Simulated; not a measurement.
# LaCuIr4: a trial structure relaxed, part 3 of 4

The task: take a trial cell of LaCuIr4 to zero force and stress.

DFT PBE, scalar-relativistic, plane waves, PAW. The steps go on from the part before.

### Step 5. Final relaxation

The end of the coarse run is made exact in the group found at a tolerance of 0.06 Å and reduced to its primitive cell.

The input, input.yaml:

```yaml
crystal:
  lattice:
    - [0.0, 3.7653911004, 3.7653911004]
    - [3.7653911004, 0.0, 3.7653911004]
    - [3.7653911004, 3.7653911004, 0.0]
  atoms:
    - { symbol: La, position: [0.25, 0.25, 0.25] }
    - { symbol: Cu, position: [0.0, 0.0, 0.0] }
    - { symbol: Ir, position: [0.6254003848, 0.6254003848, 0.6254003848] }
    - { symbol: Ir, position: [0.6254003848, 0.6254003848, 0.1237988456] }
    - { symbol: Ir, position: [0.6254003848, 0.1237988456, 0.6254003848] }
    - { symbol: Ir, position: [0.1237988456, 0.6254003848, 0.6254003848] }
basis:
  ecutwfc: 420
kpoints:
  mp_grid: { grid: [10, 10, 10] }
hamiltonian:
  xc: pbe
scf:
  occupations: { method: gaussian, width: 0.1 }
output:
  forces: true
  stress: true
  eigenvalues: true
  write_density: true
  write_potential: true
  elf: true
  volumetric_format: npy
relax:
  adjacent_minimum: "off"
  f_tol: 0.01
  max_steps: 80
  cell: { stress_tol: 0.05 }
```

Started as:

```sh
$ dft run input.yaml --threads 1 --pin off --max-ram 2560MiB --backend cpu --events-out ev --progress --plain --runs-dir out
```

Output:

```text
Warning: RAYON_NUM_THREADS=1 ignored (pool sized by the plan → 1); use --threads N
Engine: dft, x86_64-unknown-linux-gnu
Pseudopotentials: kind: paw
Pseudopotential: La, paw, valence charge 11, recommended cutoff 420 eV (normal), La.paw
Pseudopotential: Cu, paw, valence charge 19, recommended cutoff 420 eV (normal), Cu.paw
Pseudopotential: Ir, paw, valence charge 17, recommended cutoff 420 eV (normal), Ir.paw
Functional definition: PBE
  parameter kappa = 0.804
  parameter beta = 0.06672455060314922
  exchange = pbe_x(kappa = kappa, mu = beta*pi^2/3)
  correlation = pbe_c(beta = beta)
Crystal: 6 atoms, lattice volume = 106.773 Å³
Basis set: ecut = 420 eV, 2085 PW (Γ), exchange–correlation on 72×72×72 points (8 copies of the dense FFT grid, shifted against one another)
Bands: 59, of which v1, the nominal top of the filled ones, is band 49 counted from 1 (48 counted from 0)
Symmetry: 24 space group operations
Space group: F-43m (ITA 216), of the structure as read, at distance tolerance 4.7e-5 Å
k-points: 47 of 1000 (time reversal used)
Non-local potential: La, projectors of the file, l = 0: 3, l = 1: 2, l = 2: 2, l = 3: 3
Non-local potential: Cu, projectors of the file, l = 0: 3, l = 1: 2, l = 2: 3, l = 3: 1
Non-local potential: Ir, projectors of the file, l = 0: 3, l = 1: 2, l = 2: 2, l = 3: 1
PAW form: soft (Blöchl's): semilocal exchange-correlation on the pseudo side does not see the compensation charge
PAW one-centre angular grid: La, 590 points (default); XC on 64 Gauss nodes
PAW one-centre angular grid: Cu, 590 points (default); XC on 64 Gauss nodes
PAW one-centre angular grid: Ir, 590 points (default); XC on 64 Gauss nodes
Initial density: superposition of atomic densities (neutral atoms: chi_scale 0, normalization atom), corrected by the library's trained network
Initial wavefunctions: pseudopotential atomic-orbital guess
Functional: x = pbe(κ = 0.804, μ = 0.2195149727645171), c = pbe(β = 0.06672455060314922)
SCF iter   1: F=—  HF=-60617.193472 eV  |F-HF|=—  |Δ(HF+E_count)|=         —  Δρ=7.26e-3  dr2=7.03e-2  ethr=1.77e-3  ⟨swp⟩=4.1  Hψ=8853  notcnv=0
preconditioner: auto → Kerker (q_TF=auto, 2.690 Å⁻¹)  [metal: Δε(μ)=0.011 eV  Ē_g=6.507 eV  σ=0.100 eV  W_gap=0.06  n_scr=26 (ndim 8)  ℏωp=26.9 eV  f_vac=0.000  D(μ)=8.16/eV (n_scr^D=88)]
SCF iter   2: F=—  HF=-60617.186926 eV  |F-HF|=—  |Δ(HF+E_count)|=   6.55e-3  Δρ=2.81e-3  dr2=1.43e-2  ethr=7.18e-5  ⟨swp⟩=2.0  Hψ=5179  notcnv=0  defer=23
SCF iter   3: F=—  HF=-60617.185164 eV  |F-HF|=—  |Δ(HF+E_count)|=   1.76e-3  Δρ=1.86e-3  dr2=4.90e-3  ethr=1.46e-5  ⟨swp⟩=2.0  Hψ=3519  notcnv=0  defer=24
SCF iter   4: F=—  HF=-60617.184565 eV  |F-HF|=—  |Δ(HF+E_count)|=   5.99e-4  Δρ=4.62e-4  dr2=2.22e-4  ethr=5.00e-6  ⟨swp⟩=2.0  Hψ=3471  notcnv=0  defer=26
SCF iter   5: F=—  HF=-60617.184554 eV  |F-HF|=—  |Δ(HF+E_count)|=   1.11e-5  Δρ=1.23e-4  dr2=2.60e-5  ethr=2.27e-7  ⟨swp⟩=2.0  Hψ=4872  notcnv=0  defer=26
SCF iter   6: F=—  HF=-60617.184544 eV  |F-HF|=—  |Δ(HF+E_count)|=   1.02e-5  Δρ=3.69e-5  dr2=2.32e-6  ethr=2.66e-8  ⟨swp⟩=2.0  Hψ=4280  notcnv=0  defer=70
SCF iter   7: F=—  HF=-60617.184544 eV  |F-HF|=—  |Δ(HF+E_count)|=   8.07e-8  Δρ=2.30e-5  dr2=9.75e-7  ethr=2.36e-9  ⟨swp⟩=2.0  Hψ=4498  notcnv=0  defer=70
SCF iter   8: F=-60617.184544 eV  HF=-60617.184544 eV  |F-HF|=4.46e-8  |Δ(HF+E_count)|=   1.61e-7  Δρ=4.44e-6  dr2=3.15e-8  ethr=1.02e-10  ⟨swp⟩=12.6  Hψ=20710  notcnv=0
SCF 1 converged in 8 iterations: F = -60617.184544 eV  dr2 = 3.15e-8
relax step   1: F+E_penalty+E_count = -60617.18454361 eV  Δ(F+E_penalty+E_count) = +0.000e0 eV  max|allowed force component| = 1.733e-2 eV/Å  Δτ_max = 0.0000 Å  P = +0.033 GPa  Ω = 106.773 Å³  (8 SCF iters, dr2 threshold 1.00e-7 eV, accepted)
Crystal: 6 atoms, lattice volume = 106.828 Å³
Initial density: handed on by an earlier stage of this run
Initial wavefunctions: those handed on with the density
iter 1 solved again at ethr=6.27e-8 eV; its pass at ethr=3.10e-3 eV (dr2=6.14e-5 eV) is discarded
SCF iter   1: F=—  HF=-60617.184566 eV  |F-HF|=—  |Δ(HF+E_count)|=         —  Δρ=2.37e-4  dr2=6.88e-5  ethr=6.27e-8  ⟨swp⟩=2.3  Hψ=10454  notcnv=0
preconditioner: auto → Kerker (q_TF=auto, 2.689 Å⁻¹)  [metal: Δε(μ)=0.007 eV  Ē_g=6.526 eV  σ=0.100 eV  W_gap=0.04  n_scr=26 (ndim 8)  ℏωp=26.9 eV  f_vac=0.000  D(μ)=8.24/eV (n_scr^D=112)]
SCF iter   2: F=—  HF=-60617.184564 eV  |F-HF|=—  |Δ(HF+E_count)|=   1.93e-6  Δρ=1.21e-4  dr2=2.18e-5  ethr=6.27e-8  ⟨swp⟩=1.7  Hψ=4103  notcnv=0
SCF iter   3: F=—  HF=-60617.184567 eV  |F-HF|=—  |Δ(HF+E_count)|=   2.80e-6  Δρ=6.16e-5  dr2=3.48e-6  ethr=2.22e-8  ⟨swp⟩=2.0  Hψ=4042  notcnv=0
SCF iter   4: F=—  HF=-60617.184546 eV  |F-HF|=—  |Δ(HF+E_count)|=   2.08e-5  Δρ=1.35e-5  dr2=1.93e-7  ethr=3.55e-9  ⟨swp⟩=2.0  Hψ=4964  notcnv=0
iter 5 did not close the SCF: its close was put off for the readings that it lacked (scf_convergence_deferred on its scf_iter line)
SCF iter   5: F=-60617.184546 eV  HF=-60617.184546 eV  |F-HF|=4.63e-9  |Δ(HF+E_count)|=   4.11e-8  Δρ=2.48e-6  dr2=9.57e-9  ethr=1.97e-10  ⟨swp⟩=2.0  Hψ=4541  notcnv=0
SCF iter   6: F=-60617.184546 eV  HF=-60617.184546 eV  |F-HF|=7.20e-10  |Δ(HF+E_count)|=   1.59e-9  Δρ=7.43e-7  dr2=1.07e-9  ethr=9.76e-12  ⟨swp⟩=6.2  Hψ=17033  notcnv=0
SCF 2 converged in 6 iterations: F = -60617.184546 eV  dr2 = 1.07e-9
relax step   2: F+E_penalty+E_count = -60617.18454630 eV  Δ(F+E_penalty+E_count) = -2.694e-6 eV  max|allowed force component| = 1.114e-2 eV/Å  Δτ_max = 0.0014 Å  P = -0.065 GPa  Ω = 106.828 Å³  energy of the carried Pulay correction = -2.138e-5 eV  (6 SCF iters, dr2 threshold 1.88e-8 eV, accepted)
Crystal: 6 atoms, lattice volume = 106.784 Å³
iter 1 solved again at ethr=1.59e-8 eV; its pass at ethr=3.10e-3 eV (dr2=1.56e-5 eV) is discarded
SCF iter   1: F=—  HF=-60617.184555 eV  |F-HF|=—  |Δ(HF+E_count)|=         —  Δρ=1.10e-4  dr2=1.67e-5  ethr=1.59e-8  ⟨swp⟩=2.0  Hψ=11367  notcnv=0
preconditioner: auto → Kerker (q_TF=auto, 2.690 Å⁻¹)  [metal: Δε(μ)=0.007 eV  Ē_g=6.526 eV  σ=0.100 eV  W_gap=0.04  n_scr=26 (ndim 8)  ℏωp=26.9 eV  f_vac=0.000  D(μ)=8.24/eV (n_scr^D=112)]
SCF iter   2: F=—  HF=-60617.184561 eV  |F-HF|=—  |Δ(HF+E_count)|=   5.63e-6  Δρ=4.98e-5  dr2=4.53e-6  ethr=1.59e-8  ⟨swp⟩=2.4  Hψ=3628  notcnv=0
SCF iter   3: F=—  HF=-60617.184592 eV  |F-HF|=—  |Δ(HF+E_count)|=   3.05e-5  Δρ=2.98e-5  dr2=1.03e-6  ethr=4.62e-9  ⟨swp⟩=2.0  Hψ=4061  notcnv=0
SCF iter   4: F=—  HF=-60617.184591 eV  |F-HF|=—  |Δ(HF+E_count)|=   1.89e-7  Δρ=6.82e-6  dr2=6.32e-8  ethr=1.05e-9  ⟨swp⟩=2.0  Hψ=4725  notcnv=0
iter 5 did not close the SCF: its close was put off for the readings that it lacked (scf_convergence_deferred on its scf_iter line)
SCF iter   5: F=-60617.184591 eV  HF=-60617.184591 eV  |F-HF|=1.25e-9  |Δ(HF+E_count)|=   1.28e-8  Δρ=1.49e-6  dr2=2.72e-9  ethr=6.45e-11  ⟨swp⟩=2.0  Hψ=4139  notcnv=0
SCF iter   6: F=-60617.184591 eV  HF=-60617.184591 eV  |F-HF|=1.38e-10  |Δ(HF+E_count)|=  5.53e-10  Δρ=4.00e-7  dr2=2.91e-10  ethr=2.77e-12  ⟨swp⟩=5.6  Hψ=16539  notcnv=0
SCF 3 converged in 6 iterations: F = -60617.184591 eV  dr2 = 2.91e-10
relax step   3: F+E_penalty+E_count = -60617.18459141 eV  Δ(F+E_penalty+E_count) = -4.511e-5 eV  max|allowed force component| = 4.881e-4 eV/Å  Δτ_max = 0.0005 Å  P = +0.013 GPa  Ω = 106.784 Å³  energy of the carried Pulay correction = -4.453e-6 eV  (6 SCF iters, dr2 threshold 1.05e-8 eV, accepted)
Initial wavefunctions: pseudopotential atomic-orbital guess (no wavefunctions were taken with the density)
iter 1 solved again at ethr=2.42e-7 eV; its pass at ethr=3.10e-3 eV (dr2=2.37e-4 eV) is discarded
SCF iter   1: F=—  HF=-60617.184549 eV  |F-HF|=—  |Δ(HF+E_count)|=         —  Δρ=1.32e-6  dr2=1.62e-9  ethr=2.42e-7  ⟨swp⟩=4.0  Hψ=16075  notcnv=0
eigensolver tolerance schedule: the retry pair's looser diagonalisation over-reported the residual by 146615.37 of it (diagonalisation noise at an unbounded share of the residual, at the tolerance the schedule requests for it); recorded, not acted on — ethr = c·dr2/N_el stays at c = 1.0e-1
preconditioner: auto → Kerker (q_TF=auto, 2.690 Å⁻¹)  [metal: Δε(μ)=0.007 eV  Ē_g=6.527 eV  σ=0.100 eV  W_gap=0.04  n_scr=26 (ndim 8)  ℏωp=26.9 eV  f_vac=0.000  D(μ)=8.24/eV (n_scr^D=112)]
SCF iter   2: F=—  HF=-60617.184591 eV  |F-HF|=—  |Δ(HF+E_count)|=   4.26e-5  Δρ=7.94e-7  dr2=7.63e-10  ethr=1.65e-12  ⟨swp⟩=4.0  Hψ=7952  notcnv=0
SCF iter   3: F=—  HF=-60617.184591 eV  |F-HF|=—  |Δ(HF+E_count)|=  1.24e-10  Δρ=4.87e-7  dr2=3.21e-10  ethr=1.00e-12  ⟨swp⟩=1.0  Hψ=2773  notcnv=0
iter 4 did not close the SCF: its close was put off for the readings that it lacked (scf_convergence_deferred on its scf_iter line)
SCF iter   4: F=-60617.184591 eV  HF=-60617.184591 eV  |F-HF|=0.00e0  |Δ(HF+E_count)|=  5.82e-11  Δρ=1.34e-7  dr2=2.19e-11  ethr=1.00e-12  ⟨swp⟩=2.0  Hψ=4115  notcnv=0
iter 5 did not close the SCF: its close was put off for the readings that it lacked (scf_convergence_deferred on its scf_iter line)
SCF iter   5: F=-60617.184591 eV  HF=-60617.184591 eV  |F-HF|=7.28e-12  |Δ(HF+E_count)|=  1.46e-11  Δρ=2.66e-8  dr2=1.48e-12  ethr=1.00e-12  ⟨swp⟩=1.0  Hψ=2773  notcnv=0
iter 6 did not close the SCF: its close was put off for the readings that it lacked (scf_convergence_deferred on its scf_iter line)
SCF iter   6: F=-60617.184591 eV  HF=-60617.184591 eV  |F-HF|=1.46e-11  |Δ(HF+E_count)|=    0.00e0  Δρ=2.37e-8  dr2=2.93e-13  ethr=1.00e-12  ⟨swp⟩=1.0  Hψ=2773  notcnv=0
iter 7 did not close the SCF: its close was put off for the readings that it lacked (scf_convergence_deferred on its scf_iter line)
SCF iter   7: F=-60617.184591 eV  HF=-60617.184591 eV  |F-HF|=3.64e-11  |Δ(HF+E_count)|=  2.18e-11  Δρ=7.53e-9  dr2=5.69e-14  ethr=1.00e-12  ⟨swp⟩=1.0  Hψ=2774  notcnv=0
SCF iter   8: F=-60617.184591 eV  HF=-60617.184591 eV  |F-HF|=0.00e0  |Δ(HF+E_count)|=  2.18e-11  Δρ=5.87e-9  dr2=3.09e-14  ethr=1.00e-12  ⟨swp⟩=4.1  Hψ=8700  notcnv=0
SCF 4 converged in 8 iterations: F = -60617.184591 eV  dr2 = 3.09e-14
relax step   4: F+E_penalty+E_count = -60617.18459141 eV  Δ(F+E_penalty+E_count) = -1.091e-10 eV  max|allowed force component| = 4.877e-4 eV/Å  Δτ_max = 0.0000 Å  P = +0.013 GPa  Ω = 106.784 Å³  stress off target by 1.26e-2 GPa  SCF on the basis re-selected at this cell (its energy is not comparable with the rows above)  (8 SCF iters)
basis re-selected at this cell: Δ(F+E_penalty+E_count) = -1.091e-10 eV, ΔP = +0.000 GPa vs the last step (what re-selecting the basis moved, of the pressure what is left beyond the Pulay correction that the steps carried, after the strain that the cell walked since its last selection, with what the two solves' SCF thresholds leave and, on support functions, any second-order correction that the steps lacked; it is no measure of the basis error at this ecutwfc). This SCF's stress stands 1.26e-2 GPa from its target on what of the cell is left free (relax.cell.stress_tol is 5.00e-2 GPa) and its largest allowed force component is 4.88e-4 eV/Å (relax.f_tol is 1.00e-2 eV/Å): within both
SCF converged after 8 iterations
Free energy (F): -60617.184591 eV
Harris-Foulkes:  -60617.184591 eV  (|F-HF|=0.00e0)
Internal energy: -60617.143397 eV  (E = F + TS)
E sigma→0 (E₀):  -60617.163994 eV
Entropy (-TS):   -0.041195 eV (-6.866 meV/atom)
Fermi energy:    18.323764 eV
--- Per-component energies (eV) ---
  E_band       = -1026.533130
  E_kinetic    = 2981.983980
  E_local      = -10975.458610  (includes V_loc(G=0)·N_el)
  E_nonlocal   = 792.230702
  E_hartree    = 4548.280250
  E_xc         = -1297.122588
  E_vxc        = -1458.413462  (∫ρ·V_xc dr)
  E_paw        = -43984.333353  (= ΣΔE_a)
  E_vpaw       = -1463.436829  (= ΣTr[D̂ρ^β])
  E_aug_tail   = 0.000570  (compensation charges beyond the density's cutoff)
  E_ewald      = -12682.724349
  E_smearing   = -0.041195  (= −TS)
  E_closure    = -0.000000  (closes the sum)
  Σ components = -60617.184591   (vs F -60617.184591, Δ=0.00e0)
--- Forces (eV/Å), atoms counted from 1 ---
  atom   1  La     0.00000000     0.00000000     0.00000000
  atom   2  Cu    -0.00000000    -0.00000000     0.00000000
  atom   3  Ir    -0.00048772    -0.00048772    -0.00048772
  atom   4  Ir     0.00048772     0.00048772    -0.00048772
  atom   5  Ir     0.00048772    -0.00048772     0.00048772
  atom   6  Ir    -0.00048772     0.00048772     0.00048772
  max |Σ_I F_I| component: 1.15e-17 eV/Å
--- Stress (GPa, compression-positive) ---
        0.012605       0.000000       0.000000
        0.000000       0.012605       0.000000
        0.000000       0.000000       0.012605
  P = ⅓ Tr σ = 0.0126 GPa (0.126 kbar)
--- Band table (eV; the first three rows and the last of 47) ---
  k-point 0: bands = ["-93.1901", "-73.4511", "-73.3929", "-73.3929", "-73.3929", "-50.5880", "-50.5880", "-50.5880", "-31.0830", "-30.5381", "-30.5381", "-30.5381", "-30.2832", "-30.2832", "-30.0929", "-30.0929", "-30.0929", "-30.0056", "-30.0056", "-30.0056", "-12.7499", "3.2404", "3.2404", "3.2404", "9.6633", "12.3747", "12.7537", "12.7537", "12.7537", "14.1930", "14.1930", "14.8025", "14.8025", "14.8025", "16.3658", "16.3658", "16.5453", "16.5453", "16.5453", "17.7867", "17.7867", "17.7867", "17.9372", "17.9372", "17.9760", "17.9760", "17.9760", "19.2464", "19.2547", "19.2547", "19.2547", "20.4669", "20.4669", "20.7890", "20.7890", "20.7890", "21.5725", "22.0694", "22.0694"]
  k-point 1: bands = ["-93.1901", "-73.4501", "-73.3939", "-73.3929", "-73.3929", "-50.5880", "-50.5880", "-50.5880", "-31.0706", "-30.5390", "-30.5333", "-30.5333", "-30.2805", "-30.2805", "-30.1057", "-30.0949", "-30.0949", "-30.0115", "-30.0115", "-30.0056", "-12.7491", "3.2278", "3.2418", "3.2418", "9.7744", "12.4665", "12.7865", "12.8151", "12.8151", "14.2279", "14.2279", "14.7199", "14.8235", "14.8235", "16.3617", "16.3617", "16.5287", "16.5446", "16.5446", "17.6009", "17.6429", "17.6429", "17.8837", "17.8837", "17.9611", "18.0761", "18.0761", "18.7083", "18.9797", "18.9797", "19.5911", "20.3538", "20.3538", "20.7889", "21.1321", "21.1321", "21.4907", "22.0819", "22.0819"]
  k-point 2: bands = ["-93.1901", "-73.4471", "-73.3969", "-73.3929", "-73.3929", "-50.5880", "-50.5880", "-50.5880", "-31.0363", "-30.5420", "-30.5206", "-30.5206", "-30.2716", "-30.2716", "-30.1407", "-30.1023", "-30.1023", "-30.0267", "-30.0267", "-30.0055", "-12.7471", "3.1959", "3.2455", "3.2455", "10.0852", "12.6821", "12.9296", "12.9820", "12.9820", "14.3313", "14.3313", "14.5263", "14.8995", "14.8995", "16.3301", "16.3301", "16.4497", "16.5464", "16.5464", "17.1566", "17.3672", "17.3672", "17.6991", "17.6991", "17.9227", "17.9357", "18.0970", "18.0970", "18.6678", "18.6678", "19.6493", "20.1594", "20.1594", "20.7886", "21.5927", "21.6518", "21.6518", "22.1205", "22.1310"]
  k-point 46: bands = ["-93.1901", "-73.4235", "-73.4206", "-73.3929", "-73.3929", "-50.5880", "-50.5880", "-50.5880", "-30.7661", "-30.7435", "-30.4247", "-30.4230", "-30.2570", "-30.2487", "-30.1953", "-30.1896", "-30.1121", "-30.1068", "-30.0614", "-30.0614", "-12.7394", "3.1722", "3.2161", "3.2244", "12.3716", "12.5438", "13.6189", "14.0544", "14.3009", "14.3423", "14.5648", "14.8063", "15.2537", "15.3154", "15.3714", "15.4327", "15.8881", "15.9744", "16.0664", "16.2018", "16.5425", "16.7146", "16.8206", "17.0990", "17.2057", "17.3516", "17.4879", "17.7548", "17.7755", "18.4926", "18.6281", "19.1905", "20.0022", "21.4718", "22.0120", "22.0157", "22.0684", "22.1066", "22.1320"]
--- Relaxed structure (3 steps of the walk, 3 accepted, 1 SCFs on fresh bases) ---
  F+E_penalty+E_count = -60617.18459141 eV   max|allowed force component| = 4.877e-4 eV/Å   (the final SCF, on the basis selected at the relaxed cell)
  cell:  # Å, volume = 106.7843 Å³
    - [-1.8598107920068903e-33, 3.765527433996825, 3.765527433996825]
    - [3.765527433996825, -2.547686016447795e-33, 3.765527433996825]
    - [3.765527433996825, 3.765527433996825, -2.522209156283317e-33]
  atoms:
    - { symbol: La, position: [0.25, 0.25, 0.25] }
    - { symbol: Cu, position: [-2.0395664576843213e-20, -1.1997449751087323e-21, 1.0797704775975697e-20] }
    - { symbol: Ir, position: [0.6254668539099173, 0.6254668539099173, 0.6254668539099173] }
    - { symbol: Ir, position: [0.6254668539099173, 0.6254668539099173, 0.12359943827024811] }
    - { symbol: Ir, position: [0.6254668539099173, 0.12359943827024811, 0.6254668539099173] }
    - { symbol: Ir, position: [0.12359943827024811, 0.6254668539099173, 0.6254668539099173] }
```

Wall time 59 s (1 thread of Intel Xeon 6975P-C (Granite Rapids), shared host); peak memory 0.61 GiB.

The steps of the relaxation:

```csv
step,E - E(step 1) (eV/cell),largest force component (eV/Å),pressure (GPa),volume (Å³)
1,0.0000,0.0173,0.03,106.77
2,0.0000,0.0111,-0.06,106.83
3,0.0000,0.0005,0.01,106.78
4,0.0000,0.0005,0.01,106.78
```

Step 1 is the start. Step 4 repeats the geometry before it on a plane-wave basis chosen anew for that cell, so its energy need not be comparable with the rows above.

Lengths and angles in the start's conventional setting:

|  | before | after | change |
| --- | --- | --- | --- |
| a (Å) | 7.531 | 7.531 | 0.0 % |
| b (Å) | 7.531 | 7.531 | 0.0 % |
| c (Å) | 7.531 | 7.531 | 0.0 % |
| volume (Å³/atom) | 17.80 | 17.80 | 0.0 % |
| shortest distance (Å) | 2.654 | 2.653 | 0.0 % |
| space group (0.01 Å) | F-43m | F-43m | same |

The run keeps the 24 symmetry operations of the start, so it could not have lowered the symmetry.

The maps below are laid out on this run's own conventional cell (a, b, c = 7.531, 7.531, 7.531 Å).

Density in a lattice plane of the grid's cell (edges 7.53 and 7.53 Å, at 0.125 of the third edge), which holds Ir.

Ten even steps from '0' (0.10 e/Å³) to '9' (8.89 e/Å³):
```
000000000000014541000000
000000000000048984100000
000000000000048984100000
000000000000014541000000
000000000000000100000100
000000000000000000014541
000000000000000000148984
000000000000000000148984
000000000000000000014541
000000000000000000000000
014541000000000000000000
048984100000000000000000
048984100000000000000000
014541000000000000000000
000100000100000000000000
000000014541000000000000
000000148984000000000000
000000148984000000000000
000000014541000000000000
000000000000000000000000
```
Columns run along the first of these edges and rows up along the second, over one cell in 24 and 20 even steps from the bottom left corner. Atoms in the plane (fractional): Ir at (0.37, 0.13), Ir at (0.87, 0.63), Ir at (0.13, 0.37), Ir at (0.63, 0.87).

ELF in the same plane.

Ten even steps from ' ' (0.08) to '@' (0.76):
```
          ....::--------::==##%%%%**--::::..    
                ..::------##%%++##%%==::::::..  
..      ..====--....::--==####++####--::::::::..
::..  ..++%%%%##==....--==**%%%%##==----::::::::
--::  ..**@@@@@@**::  ::----====----------====--
==--....==##%%%%++..  ..::::::::::----==##%%%%**
==--::....--====..      ....::::::::--####++%%##
------::..                  ..::::::==%%##++%%##
::--------::....              ..::::--**%%%%##==
==------==----::....          ....::----==------
::==##%%%%**--::::..              ....::--------
--##%%++##%%==::::::..                  ..::----
==####++####--::::::::....      ..====--....::--
==**%%%%##==----::::::::::..  ..++%%%%##==....--
----====----------====----::  ..**@@@@@@**::  ::
::::::::::----==##%%%%**==--....==##%%%%++..  ..
....::::::::--####++%%##==--::....--====..      
    ..::::::==%%##++%%##------::..              
      ..::::--**%%%%##==::--------::....        
      ....::----==------==------==----::....    
```
Columns run along the first of these edges and rows up along the second, over one cell in 24 and 20 even steps from the bottom left corner. Atoms in the plane (fractional): Ir at (0.37, 0.13), Ir at (0.87, 0.63), Ir at (0.13, 0.37), Ir at (0.63, 0.87).

Both are smooth fields of the valence electrons: close to the nuclei they are not physical.

[end of part 3 of 4]
